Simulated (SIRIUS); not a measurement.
Crystal: HfB.

```
Hf B
1.0
     0.00000    2.31000    2.31000
     2.31000    0.00000    2.31000
     2.31000    2.31000    0.00000
Hf B
1 1
Direct
  0.50000 0.50000 0.50000
  0.00000 0.00000 0.00000
```

| Property | Result |
| --- | --- |
| Program | SIRIUS 7.12.0 |
| Task | relaxation of cell and atoms |
| Functional | revPBE |
| Potentials or basis | PseudoDojo 0.4.1 PBE standard (scalar relativistic) |
| Cutoff | 1054 eV |
| Density cutoff | 4214 eV |
| k mesh | 7 × 7 × 7 |
| Occupations | fermi-dirac, width 0.05 eV |
| Spin | no spin polarisation |

At the start: pressure 33.0 GPa; volume 12.33 Å³/atom.

Problem. Where does the relaxation end?

Solution. Over 4 steps the energy falls by 183.5 meV/atom and the volume is 14.32 Å³/atom (+16.2 %); space group Fm-3m (No. 225, to 0.05 Å).

The path:
| step | energy change (eV) | largest force (eV/Å) | pressure (GPa) | volume (Å³) |
| --- | --- | --- | --- | --- |
| 1 | 0.0000 | 0.0000 | 32.96 | 24.65 |
| 2 | -0.2211 | 0.0000 | 19.05 | 26.03 |
| 3 | -0.3649 | 0.0000 | 1.96 | 28.34 |
| 4 | -0.3670 | 0.0000 | 0.15 | 28.65 |

Final structure:
```
CELL_PARAMETERS angstrom
0.00000 2.42851 2.42851
2.42851 0.00000 2.42851
2.42851 2.42851 0.00000
ATOMIC_POSITIONS crystal
Hf 0.50000 0.50000 0.50000
B 0.00000 0.00000 0.00000
```

Caveat: the volume moved by over 15 %; the potentials were made for another functional, which shifts forces and pressure.

Time and hardware: the revPBE cell relaxation behind this (2 atoms in its input) took 49 s on one thread of Intel Xeon 6975P-C (Granite Rapids). The host was shared, so the time is rough.
